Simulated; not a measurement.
**CuSiH3 (singlet): PBE, r2SCAN, PBE0, B3LYP, BHLYP, wB97M-V, B2PLYP, RPA-PBE over displaced geometries, def2-SVP**

Aim: run CuSiH3 (singlet) with these functionals over displaced geometries, and hold them against the top wave-function level at the same points.

Program: an electronic-structure code, Gaussian basis. Level of theory: def2-SVP, all electrons in the functionals, frozen cores in the correlation of double hybrids and RPA. These are calculated values, not measurements.

The runs, in order: PBE, r2SCAN, PBE0, B3LYP, BHLYP, wB97M-V, B2PLYP, RPA-PBE, at charge 0, singlet; displaced geometry v1; displaced geometry v2 (not every functional at every point).

6 further runs of the same task are left out: 1 that didn't finish, 5 set aside as unsound or not needed.

### Step 1. What is computed

The geometry is a PBE0/def2-TZVP stationary point (not a proven minimum).

5 atoms, charge 0, spin multiplicity 1.

Atoms are counted from 1 here; the program's logs count them from 0.

Bond lengths: Cu1–Si2 2.255 Å, Si2–H3 1.492 Å, Si2–H4 1.492 Å, Si2–H5 1.492 Å. Angles: Cu1–Si2–H3 111.9°, Cu1–Si2–H4 111.9°, Cu1–Si2–H5 111.9°, H3–Si2–H4 107.0°, H3–Si2–H5 107.0°, H4–Si2–H5 107.0°.

No dispersion term is added; wB97M-V holds VV10 nonlocal correlation. B3LYP takes the VWN-RPA correlation.

The geometry shown and the zero of energy belong to the point charge 0, singlet. The yardstick, RCCSDT(Q), and other wave-function levels (R restricted, U unrestricted, valence and pair active spaces) come from earlier runs.

### Step 2. PBE, charge 0, singlet

in.yaml

```yaml
crystal:
  periodic: [false, false, false]
  atoms:
    - {symbol: Cu, position_ang: [-0.758988, 0.004438, 0.005181]}
    - {symbol: Si, position_ang: [1.496312, -0.008750, -0.010213]}
    - {symbol: H, position_ang: [2.044313, -1.396765, -0.009179]}
    - {symbol: H, position_ang: [2.064619, 0.684515, 1.182809]}
    - {symbol: H, position_ang: [2.048200, 0.676245, -1.215656]}
basis:
  gaussian: {orbitals: def2-SVP}
hamiltonian: {xc: {name: PBE}}
output: {orbitals: {seedname: orbitals}}
```

The run is started by

```console
$ dft run in.yaml --threads 1 --pin off --events-out ev --progress --plain --max-ram 2393MiB
```

What it wrote:

```text
Functional definition: PBE
  name "PBE"
  cite "Perdew, Burke & Ernzerhof, Phys. Rev. Lett. 77, 3865 (1996) doi:10.1103/PhysRevLett.77.3865"
  parent pbe
  parameter kappa = 0.804
  parameter beta = 0.06672455060314922
  exchange = pbe_x(kappa = kappa, mu = beta*pi^2/3)
  correlation = pbe_c(beta = beta)
754 factors; their error is unknown
mean field evaluation 1: about -52543.8342 eV, gradient 3.9e1 eV
mean field evaluation 2: about -52447.4869 eV, gradient 2.5e2 eV
mean field evaluation 4: about -52546.2331 eV, gradient 1.6e1 eV
mean field evaluation 8: about -52546.8491 eV, gradient 1.0e-1 eV
mean field evaluation 16: about -52546.7988 eV, gradient 5.3e-5 eV
mean field -52546.79876563 eV, -1931.0592371376 hartree, gradient 5.3e-5 eV, S^2 0.000000; 0 other end points of the search recorded, 0 dependent functions left out
reference -52546.79881082 eV, -1931.0592387981 hartree; 23, 23 occupied and 41, 41 virtual orbitals, 754 factors
Total energy: -52546.79881082 eV, -1931.0592387981 hartree
```

Wall time 1.4 s (1 thread of Arm Neoverse V1, shared host).

### Step 3. PBE, displaced geometry v1

in.yaml

```yaml
crystal:
  periodic: [false, false, false]
  atoms:
    - {symbol: Cu, position_ang: [-0.757607, 0.009014, 0.010121]}
    - {symbol: Si, position_ang: [1.496860, -0.020316, -0.016426]}
    - {symbol: H, position_ang: [2.092825, -1.349021, -0.058005]}
    - {symbol: H, position_ang: [2.010355, 0.669444, 1.163785]}
    - {symbol: H, position_ang: [1.951551, 0.677354, -1.286169]}
basis:
  gaussian: {orbitals: def2-SVP}
hamiltonian: {xc: {name: PBE}}
output: {orbitals: {seedname: orbitals}}
```

Same command.

What it wrote:

```text
Functional definition: PBE
  name "PBE"
  cite "Perdew, Burke & Ernzerhof, Phys. Rev. Lett. 77, 3865 (1996) doi:10.1103/PhysRevLett.77.3865"
  parent pbe
  parameter kappa = 0.804
  parameter beta = 0.06672455060314922
  exchange = pbe_x(kappa = kappa, mu = beta*pi^2/3)
  correlation = pbe_c(beta = beta)
754 factors; their error is unknown
mean field evaluation 1: about -52543.7499 eV, gradient 3.9e1 eV
mean field evaluation 2: about -52446.9824 eV, gradient 2.5e2 eV
mean field evaluation 4: about -52546.1657 eV, gradient 1.6e1 eV
mean field evaluation 8: about -52546.7958 eV, gradient 1.1e-1 eV
mean field evaluation 16: about -52546.7455 eV, gradient 1.0e-4 eV
mean field -52546.74554413 eV, -1931.0572812835 hartree, gradient 3.9e-5 eV, S^2 0.000000; 0 other end points of the search recorded, 0 dependent functions left out
reference -52546.74558916 eV, -1931.0572829381 hartree; 23, 23 occupied and 41, 41 virtual orbitals, 754 factors
Total energy: -52546.74558916 eV, -1931.0572829381 hartree
```

It took 1.5 s on 1 thread of Arm Neoverse V1, shared host.

From charge 0, singlet: +0.053 eV.

### Step 4. PBE, displaced geometry v2

in.yaml

```yaml
crystal:
  periodic: [false, false, false]
  atoms:
    - {symbol: Cu, position_ang: [-0.707921, 0.004103, 0.002339]}
    - {symbol: Si, position_ang: [1.382505, -0.000711, -0.001461]}
    - {symbol: H, position_ang: [2.007126, -1.421150, -0.008607]}
    - {symbol: H, position_ang: [2.110542, 0.604859, 1.201595]}
    - {symbol: H, position_ang: [1.991063, 0.577457, -1.299753]}
basis:
  gaussian: {orbitals: def2-SVP}
hamiltonian: {xc: {name: PBE}}
output: {orbitals: {seedname: orbitals}}
```

Launched as before.

What it wrote:

```text
Functional definition: PBE
  name "PBE"
  cite "Perdew, Burke & Ernzerhof, Phys. Rev. Lett. 77, 3865 (1996) doi:10.1103/PhysRevLett.77.3865"
  parent pbe
  parameter kappa = 0.804
  parameter beta = 0.06672455060314922
  exchange = pbe_x(kappa = kappa, mu = beta*pi^2/3)
  correlation = pbe_c(beta = beta)
754 factors; their error is unknown
mean field evaluation 1: about -52543.9819 eV, gradient 3.7e1 eV
mean field evaluation 2: about -52467.7373 eV, gradient 2.2e2 eV
mean field evaluation 4: about -52546.5176 eV, gradient 8.4e0 eV
mean field evaluation 8: about -52546.6695 eV, gradient 1.7e-1 eV
mean field evaluation 16: about -52546.6696 eV, gradient 3.3e-5 eV
mean field -52546.66958953 eV, -1931.0544900035 hartree, gradient 3.3e-5 eV, S^2 0.000000; 0 other end points of the search recorded, 0 dependent functions left out
reference -52546.66963573 eV, -1931.0544917011 hartree; 23, 23 occupied and 41, 41 virtual orbitals, 754 factors
Total energy: -52546.66963573 eV, -1931.0544917011 hartree
```

It took 1.9 s on 1 thread of Arm Neoverse V1, shared host.

From charge 0, singlet: +0.129 eV.

### Step 5. r2SCAN, charge 0, singlet

in.yaml

```yaml
crystal:
  periodic: [false, false, false]
  atoms:
    - {symbol: Cu, position_ang: [-0.758988, 0.004438, 0.005181]}
    - {symbol: Si, position_ang: [1.496312, -0.008750, -0.010213]}
    - {symbol: H, position_ang: [2.044313, -1.396765, -0.009179]}
    - {symbol: H, position_ang: [2.064619, 0.684515, 1.182809]}
    - {symbol: H, position_ang: [2.048200, 0.676245, -1.215656]}
basis:
  gaussian: {orbitals: def2-SVP}
hamiltonian: {xc: {name: r2SCAN}}
output: {forces: true}
```

Same command.

What it wrote, cut to the lines that bear on the results:

```text
Functional definition: r2SCAN
  name "r2SCAN"
  cite "Furness, Kaplan, Ning, Perdew & Sun, J. Phys. Chem. Lett. 11, 8208 (2020) doi:10.1021/acs.jpclett.0c02405"
  cite "Furness, Kaplan, Ning, Perdew & Sun, J. Phys. Chem. Lett. 11, 9248 (2020) doi:10.1021/acs.jpclett.0c03077"
  parent r2scan
[...]
754 factors; their error is unknown
[...]
mean field -52556.62291316 eV, -1931.4202679001 hartree, gradient 7.6e-5 eV, S^2 0.000000; 0 other end points of the search recorded, 0 dependent functions left out
[...]
reference -52556.62292819 eV, -1931.4202684523 hartree; 23, 23 occupied and 41, 41 virtual orbitals, 754 factors
Total energy: -52556.62292819 eV, -1931.4202684523 hartree
Atom 0 at    -0.758988     0.004438     0.005181 Å, force     0.474087    -0.002775    -0.003236 eV/Å
Atom 1 at     1.496312    -0.008750    -0.010213 Å, force    -0.715201     0.004227     0.004882 eV/Å
Atom 2 at     2.044313    -1.396765    -0.009179 Å, force     0.079593    -0.135608    -0.000077 eV/Å
Atom 3 at     2.064619     0.684515     1.182809 Å, force     0.081562     0.067482     0.116203 eV/Å
Atom 4 at     2.048200     0.676245    -1.215656 Å, force     0.079960     0.066675    -0.117771 eV/Å
Dipole moment:    -0.654350     0.003829     0.004466 e Å
```

It took 3.4 s on 1 thread of Arm Neoverse V1, shared host.

### Step 6. r2SCAN, displaced geometry v1

in.yaml

```yaml
crystal:
  periodic: [false, false, false]
  atoms:
    - {symbol: Cu, position_ang: [-0.757607, 0.009014, 0.010121]}
    - {symbol: Si, position_ang: [1.496860, -0.020316, -0.016426]}
    - {symbol: H, position_ang: [2.092825, -1.349021, -0.058005]}
    - {symbol: H, position_ang: [2.010355, 0.669444, 1.163785]}
    - {symbol: H, position_ang: [1.951551, 0.677354, -1.286169]}
basis:
  gaussian: {orbitals: def2-SVP}
hamiltonian: {xc: {name: r2SCAN}}
output: {forces: true}
```

The command is unchanged.

What it wrote, cut to the lines that bear on the results:

```text
Functional definition: r2SCAN
  name "r2SCAN"
  cite "Furness, Kaplan, Ning, Perdew & Sun, J. Phys. Chem. Lett. 11, 8208 (2020) doi:10.1021/acs.jpclett.0c02405"
  cite "Furness, Kaplan, Ning, Perdew & Sun, J. Phys. Chem. Lett. 11, 9248 (2020) doi:10.1021/acs.jpclett.0c03077"
  parent r2scan
[...]
754 factors; their error is unknown
[...]
mean field -52556.57390546 eV, -1931.4184669005 hartree, gradient 1.5e-5 eV, S^2 0.000000; 0 other end points of the search recorded, 0 dependent functions left out
[...]
reference -52556.57392037 eV, -1931.4184674485 hartree; 23, 23 occupied and 41, 41 virtual orbitals, 754 factors
Total energy: -52556.57392037 eV, -1931.4184674485 hartree
Atom 0 at    -0.757607     0.009014     0.010121 Å, force     0.442147    -0.081370     0.010444 eV/Å
Atom 1 at     1.496860    -0.020316    -0.016426 Å, force    -1.206022     0.465212    -0.873720 eV/Å
Atom 2 at     2.092825    -1.349021    -0.058005 Å, force     0.304310    -0.752817     0.028972 eV/Å
Atom 3 at     2.010355     0.669444     1.163785 Å, force     0.403053     0.399687     0.509257 eV/Å
Atom 4 at     1.951551     0.677354    -1.286169 Å, force     0.056511    -0.030712     0.325047 eV/Å
Dipole moment:    -0.615254     0.011304     0.025790 e Å
```

Run time: 3.5 s. Hardware: 1 thread of Arm Neoverse V1, shared host.

From charge 0, singlet: +0.049 eV.

### Step 7. r2SCAN, displaced geometry v2

in.yaml

```yaml
crystal:
  periodic: [false, false, false]
  atoms:
    - {symbol: Cu, position_ang: [-0.707921, 0.004103, 0.002339]}
    - {symbol: Si, position_ang: [1.382505, -0.000711, -0.001461]}
    - {symbol: H, position_ang: [2.007126, -1.421150, -0.008607]}
    - {symbol: H, position_ang: [2.110542, 0.604859, 1.201595]}
    - {symbol: H, position_ang: [1.991063, 0.577457, -1.299753]}
basis:
  gaussian: {orbitals: def2-SVP}
hamiltonian: {xc: {name: r2SCAN}}
```

Same command.

What it wrote:

```text
Functional definition: r2SCAN
  name "r2SCAN"
  cite "Furness, Kaplan, Ning, Perdew & Sun, J. Phys. Chem. Lett. 11, 8208 (2020) doi:10.1021/acs.jpclett.0c02405"
  cite "Furness, Kaplan, Ning, Perdew & Sun, J. Phys. Chem. Lett. 11, 9248 (2020) doi:10.1021/acs.jpclett.0c03077"
  parent r2scan
  parameter k0 = 0.174
  parameter k1 = 0.065
  parameter a1 = 4.9479
  exchange = r2scan_x(k0 = k0, k1 = k1, a1 = a1)
  correlation = r2scan_c
754 factors; their error is unknown
mean field evaluation 1: about -52553.7242 eV, gradient 4.1e1 eV
mean field evaluation 2: about -52453.2989 eV, gradient 2.6e2 eV
mean field evaluation 4: about -52556.1969 eV, gradient 1.2e1 eV
mean field evaluation 8: about -52556.4923 eV, gradient 1.6e-1 eV
mean field evaluation 16: about -52556.4923 eV, gradient 2.4e-5 eV
mean field -52556.49234019 eV, -1931.4154694320 hartree, gradient 2.4e-5 eV, S^2 0.000000; 0 other end points of the search recorded, 0 dependent functions left out
reference -52556.49235607 eV, -1931.4154700154 hartree; 23, 23 occupied and 41, 41 virtual orbitals, 754 factors
Total energy: -52556.49235607 eV, -1931.4154700154 hartree
```

Wall time 3 s (1 thread of Arm Neoverse V1, shared host).

From charge 0, singlet: +0.131 eV.

### Step 8. PBE0, charge 0, singlet

in.yaml

```yaml
crystal:
  periodic: [false, false, false]
  atoms:
    - {symbol: Cu, position_ang: [-0.758988, 0.004438, 0.005181]}
    - {symbol: Si, position_ang: [1.496312, -0.008750, -0.010213]}
    - {symbol: H, position_ang: [2.044313, -1.396765, -0.009179]}
    - {symbol: H, position_ang: [2.064619, 0.684515, 1.182809]}
    - {symbol: H, position_ang: [2.048200, 0.676245, -1.215656]}
basis:
  gaussian: {orbitals: def2-SVP}
hamiltonian: {xc: {name: PBE0}}
output: {forces: true, orbitals: {seedname: orbitals}}
```

Same command.

What it wrote, cut to the lines that bear on the results:

```text
Functional definition: PBE0
  name "PBE0"
  cite "Adamo & Barone, J. Chem. Phys. 110, 6158 (1999) doi:10.1063/1.478522"
  cite "Perdew, Burke & Ernzerhof, Phys. Rev. Lett. 77, 3865 (1996) doi:10.1103/PhysRevLett.77.3865"
  parent pbe
[...]
668 factors; integrals over basis functions are off by at most 1.2e-3 eV
[...]
mean field -52547.77716009 eV, -1931.0951924707 hartree, gradient 1.8e-5 eV, S^2 0.000000; 0 other end points of the search recorded, 0 dependent functions left out
[...]
reference -52547.77719251 eV, -1931.0951936620 hartree; 23, 23 occupied and 41, 41 virtual orbitals, 668 factors
Total energy: -52547.77719251 eV, -1931.0951936620 hartree
Atom 0 at    -0.758988     0.004438     0.005181 Å, force     0.147092    -0.000865    -0.001004 eV/Å
Atom 1 at     1.496312    -0.008750    -0.010213 Å, force    -0.422199     0.002475     0.002882 eV/Å
Atom 2 at     2.044313    -1.396765    -0.009179 Å, force     0.090883    -0.140329    -0.000138 eV/Å
Atom 3 at     2.064619     0.684515     1.182809 Å, force     0.092940     0.069777     0.120182 eV/Å
Atom 4 at     2.048200     0.676245    -1.215656 Å, force     0.091283     0.068942    -0.121922 eV/Å
Dipole moment:    -0.692830     0.004052     0.004729 e Å
```

Run time: 2.1 s. Hardware: 1 thread of Arm Neoverse V1, shared host.

### Step 9. PBE0, displaced geometry v1

in.yaml

```yaml
crystal:
  periodic: [false, false, false]
  atoms:
    - {symbol: Cu, position_ang: [-0.757607, 0.009014, 0.010121]}
    - {symbol: Si, position_ang: [1.496860, -0.020316, -0.016426]}
    - {symbol: H, position_ang: [2.092825, -1.349021, -0.058005]}
    - {symbol: H, position_ang: [2.010355, 0.669444, 1.163785]}
    - {symbol: H, position_ang: [1.951551, 0.677354, -1.286169]}
basis:
  gaussian: {orbitals: def2-SVP}
hamiltonian: {xc: {name: PBE0}}
output: {forces: true, orbitals: {seedname: orbitals}}
```

Same command.

What it wrote, cut to the lines that bear on the results:

```text
Functional definition: PBE0
  name "PBE0"
  cite "Adamo & Barone, J. Chem. Phys. 110, 6158 (1999) doi:10.1063/1.478522"
  cite "Perdew, Burke & Ernzerhof, Phys. Rev. Lett. 77, 3865 (1996) doi:10.1103/PhysRevLett.77.3865"
  parent pbe
[...]
666 factors; integrals over basis functions are off by at most 1.1e-3 eV
[...]
mean field -52547.72639822 eV, -1931.0933270065 hartree, gradient 3.0e-5 eV, S^2 0.000000; 0 other end points of the search recorded, 0 dependent functions left out
[...]
reference -52547.72643053 eV, -1931.0933281937 hartree; 23, 23 occupied and 41, 41 virtual orbitals, 666 factors
Total energy: -52547.72643053 eV, -1931.0933281937 hartree
Atom 0 at    -0.757607     0.009014     0.010121 Å, force     0.117268    -0.077591     0.014185 eV/Å
Atom 1 at     1.496860    -0.020316    -0.016426 Å, force    -0.918405     0.464410    -0.887136 eV/Å
Atom 2 at     2.092825    -1.349021    -0.058005 Å, force     0.317808    -0.763729     0.028474 eV/Å
Atom 3 at     2.010355     0.669444     1.163785 Å, force     0.417636     0.406759     0.517258 eV/Å
Atom 4 at     1.951551     0.677354    -1.286169 Å, force     0.065694    -0.029849     0.327219 eV/Å
Dipole moment:    -0.653922     0.011253     0.026866 e Å
```

Run time: 2.1 s. Hardware: 1 thread of Arm Neoverse V1, shared host.

From charge 0, singlet: +0.051 eV.

### Step 10. PBE0, displaced geometry v2

in.yaml

```yaml
crystal:
  periodic: [false, false, false]
  atoms:
    - {symbol: Cu, position_ang: [-0.707921, 0.004103, 0.002339]}
    - {symbol: Si, position_ang: [1.382505, -0.000711, -0.001461]}
    - {symbol: H, position_ang: [2.007126, -1.421150, -0.008607]}
    - {symbol: H, position_ang: [2.110542, 0.604859, 1.201595]}
    - {symbol: H, position_ang: [1.991063, 0.577457, -1.299753]}
basis:
  gaussian: {orbitals: def2-SVP}
hamiltonian: {xc: {name: PBE0}}
output: {orbitals: {seedname: orbitals}}
```

The command is unchanged.

What it wrote:

```text
Functional definition: PBE0
  name "PBE0"
  cite "Adamo & Barone, J. Chem. Phys. 110, 6158 (1999) doi:10.1063/1.478522"
  cite "Perdew, Burke & Ernzerhof, Phys. Rev. Lett. 77, 3865 (1996) doi:10.1103/PhysRevLett.77.3865"
  parent pbe
  parameter a = 0.25
  parameter kappa = 0.804
  parameter beta = 0.06672455060314922
  exchange = (1 - a)*pbe_x(kappa = kappa, mu = beta*pi^2/3) + a*exact_x
  correlation = pbe_c(beta = beta)
670 factors; integrals over basis functions are off by at most 9.1e-4 eV
mean field evaluation 1: about -52544.9786 eV, gradient 4.2e1 eV
mean field evaluation 2: about -52516.1622 eV, gradient 1.6e2 eV
mean field evaluation 4: about -52547.5117 eV, gradient 4.8e0 eV
mean field evaluation 8: about -52547.5904 eV, gradient 1.2e-1 eV
mean field evaluation 16: about -52547.5904 eV, gradient 1.5e-5 eV
mean field -52547.59042296 eV, -1931.0883300077 hartree, gradient 1.5e-5 eV, S^2 0.000000; 0 other end points of the search recorded, 0 dependent functions left out
reference -52547.59045578 eV, -1931.0883312140 hartree; 23, 23 occupied and 41, 41 virtual orbitals, 670 factors
Total energy: -52547.59045578 eV, -1931.0883312140 hartree
```

It took 1.8 s on 1 thread of Arm Neoverse V1, shared host.

From charge 0, singlet: +0.187 eV.

### Step 11. B3LYP, charge 0, singlet

in.yaml

```yaml
crystal:
  periodic: [false, false, false]
  atoms:
    - {symbol: Cu, position_ang: [-0.758988, 0.004438, 0.005181]}
    - {symbol: Si, position_ang: [1.496312, -0.008750, -0.010213]}
    - {symbol: H, position_ang: [2.044313, -1.396765, -0.009179]}
    - {symbol: H, position_ang: [2.064619, 0.684515, 1.182809]}
    - {symbol: H, position_ang: [2.048200, 0.676245, -1.215656]}
basis:
  gaussian: {orbitals: def2-SVP}
hamiltonian: {xc: {name: B3LYP}}
```

The command is unchanged.

What it wrote, cut to the lines that bear on the results:

```text
Functional definition: B3LYP
  name "B3LYP"
  cite "Stephens, Devlin, Chabalowski & Frisch, J. Phys. Chem. 98, 11623 (1994) doi:10.1021/j100096a001"
  cite "Becke, Phys. Rev. A 38, 3098 (1988) doi:10.1103/PhysRevA.38.3098"
  cite "Lee, Yang & Parr, Phys. Rev. B 37, 785 (1988) doi:10.1103/PhysRevB.37.785"
  cite "Vosko, Wilk & Nusair, Can. J. Phys. 58, 1200 (1980) doi:10.1139/p80-159"
[...]
668 factors; integrals over basis functions are off by at most 1.2e-3 eV
[...]
mean field -52559.85611899 eV, -1931.5390860227 hartree, gradient 8.2e-5 eV, S^2 0.000000; 0 other end points of the search recorded, 0 dependent functions left out
reference -52559.85635762 eV, -1931.5390947923 hartree; 23, 23 occupied and 41, 41 virtual orbitals, 668 factors
Total energy: -52559.85635762 eV, -1931.5390947923 hartree
```

Run time: 1.8 s. Hardware: 1 thread of Arm Neoverse V1, shared host.

### Step 12. B3LYP, displaced geometry v1

in.yaml

```yaml
crystal:
  periodic: [false, false, false]
  atoms:
    - {symbol: Cu, position_ang: [-0.757607, 0.009014, 0.010121]}
    - {symbol: Si, position_ang: [1.496860, -0.020316, -0.016426]}
    - {symbol: H, position_ang: [2.092825, -1.349021, -0.058005]}
    - {symbol: H, position_ang: [2.010355, 0.669444, 1.163785]}
    - {symbol: H, position_ang: [1.951551, 0.677354, -1.286169]}
basis:
  gaussian: {orbitals: def2-SVP}
hamiltonian: {xc: {name: B3LYP}}
```

The command is unchanged.

What it wrote, cut to the lines that bear on the results:

```text
Functional definition: B3LYP
  name "B3LYP"
  cite "Stephens, Devlin, Chabalowski & Frisch, J. Phys. Chem. 98, 11623 (1994) doi:10.1021/j100096a001"
  cite "Becke, Phys. Rev. A 38, 3098 (1988) doi:10.1103/PhysRevA.38.3098"
  cite "Lee, Yang & Parr, Phys. Rev. B 37, 785 (1988) doi:10.1103/PhysRevB.37.785"
  cite "Vosko, Wilk & Nusair, Can. J. Phys. 58, 1200 (1980) doi:10.1139/p80-159"
[...]
666 factors; integrals over basis functions are off by at most 1.1e-3 eV
[...]
mean field -52559.80978655 eV, -1931.5373833371 hartree, gradient 3.6e-5 eV, S^2 0.000000; 0 other end points of the search recorded, 0 dependent functions left out
reference -52559.81002383 eV, -1931.5373920570 hartree; 23, 23 occupied and 41, 41 virtual orbitals, 666 factors
Total energy: -52559.81002383 eV, -1931.5373920570 hartree
```

It took 1.9 s on 1 thread of Arm Neoverse V1, shared host.

From charge 0, singlet: +0.046 eV.

### Step 13. B3LYP, displaced geometry v2

in.yaml

```yaml
crystal:
  periodic: [false, false, false]
  atoms:
    - {symbol: Cu, position_ang: [-0.707921, 0.004103, 0.002339]}
    - {symbol: Si, position_ang: [1.382505, -0.000711, -0.001461]}
    - {symbol: H, position_ang: [2.007126, -1.421150, -0.008607]}
    - {symbol: H, position_ang: [2.110542, 0.604859, 1.201595]}
    - {symbol: H, position_ang: [1.991063, 0.577457, -1.299753]}
basis:
  gaussian: {orbitals: def2-SVP}
hamiltonian: {xc: {name: B3LYP}}
```

The command is unchanged.

What it wrote, cut to the lines that bear on the results:

```text
Functional definition: B3LYP
  name "B3LYP"
  cite "Stephens, Devlin, Chabalowski & Frisch, J. Phys. Chem. 98, 11623 (1994) doi:10.1021/j100096a001"
  cite "Becke, Phys. Rev. A 38, 3098 (1988) doi:10.1103/PhysRevA.38.3098"
  cite "Lee, Yang & Parr, Phys. Rev. B 37, 785 (1988) doi:10.1103/PhysRevB.37.785"
  cite "Vosko, Wilk & Nusair, Can. J. Phys. 58, 1200 (1980) doi:10.1139/p80-159"
[...]
670 factors; integrals over basis functions are off by at most 9.1e-4 eV
[...]
mean field -52559.64984122 eV, -1931.5315054545 hartree, gradient 1.2e-5 eV, S^2 0.000000; 0 other end points of the search recorded, 0 dependent functions left out
reference -52559.65008237 eV, -1931.5315143165 hartree; 23, 23 occupied and 41, 41 virtual orbitals, 670 factors
Total energy: -52559.65008237 eV, -1931.5315143165 hartree
```

It took 2.4 s on 1 thread of Arm Neoverse V1, shared host.

From charge 0, singlet: +0.206 eV.

(Part 1 of 2 ends here.)
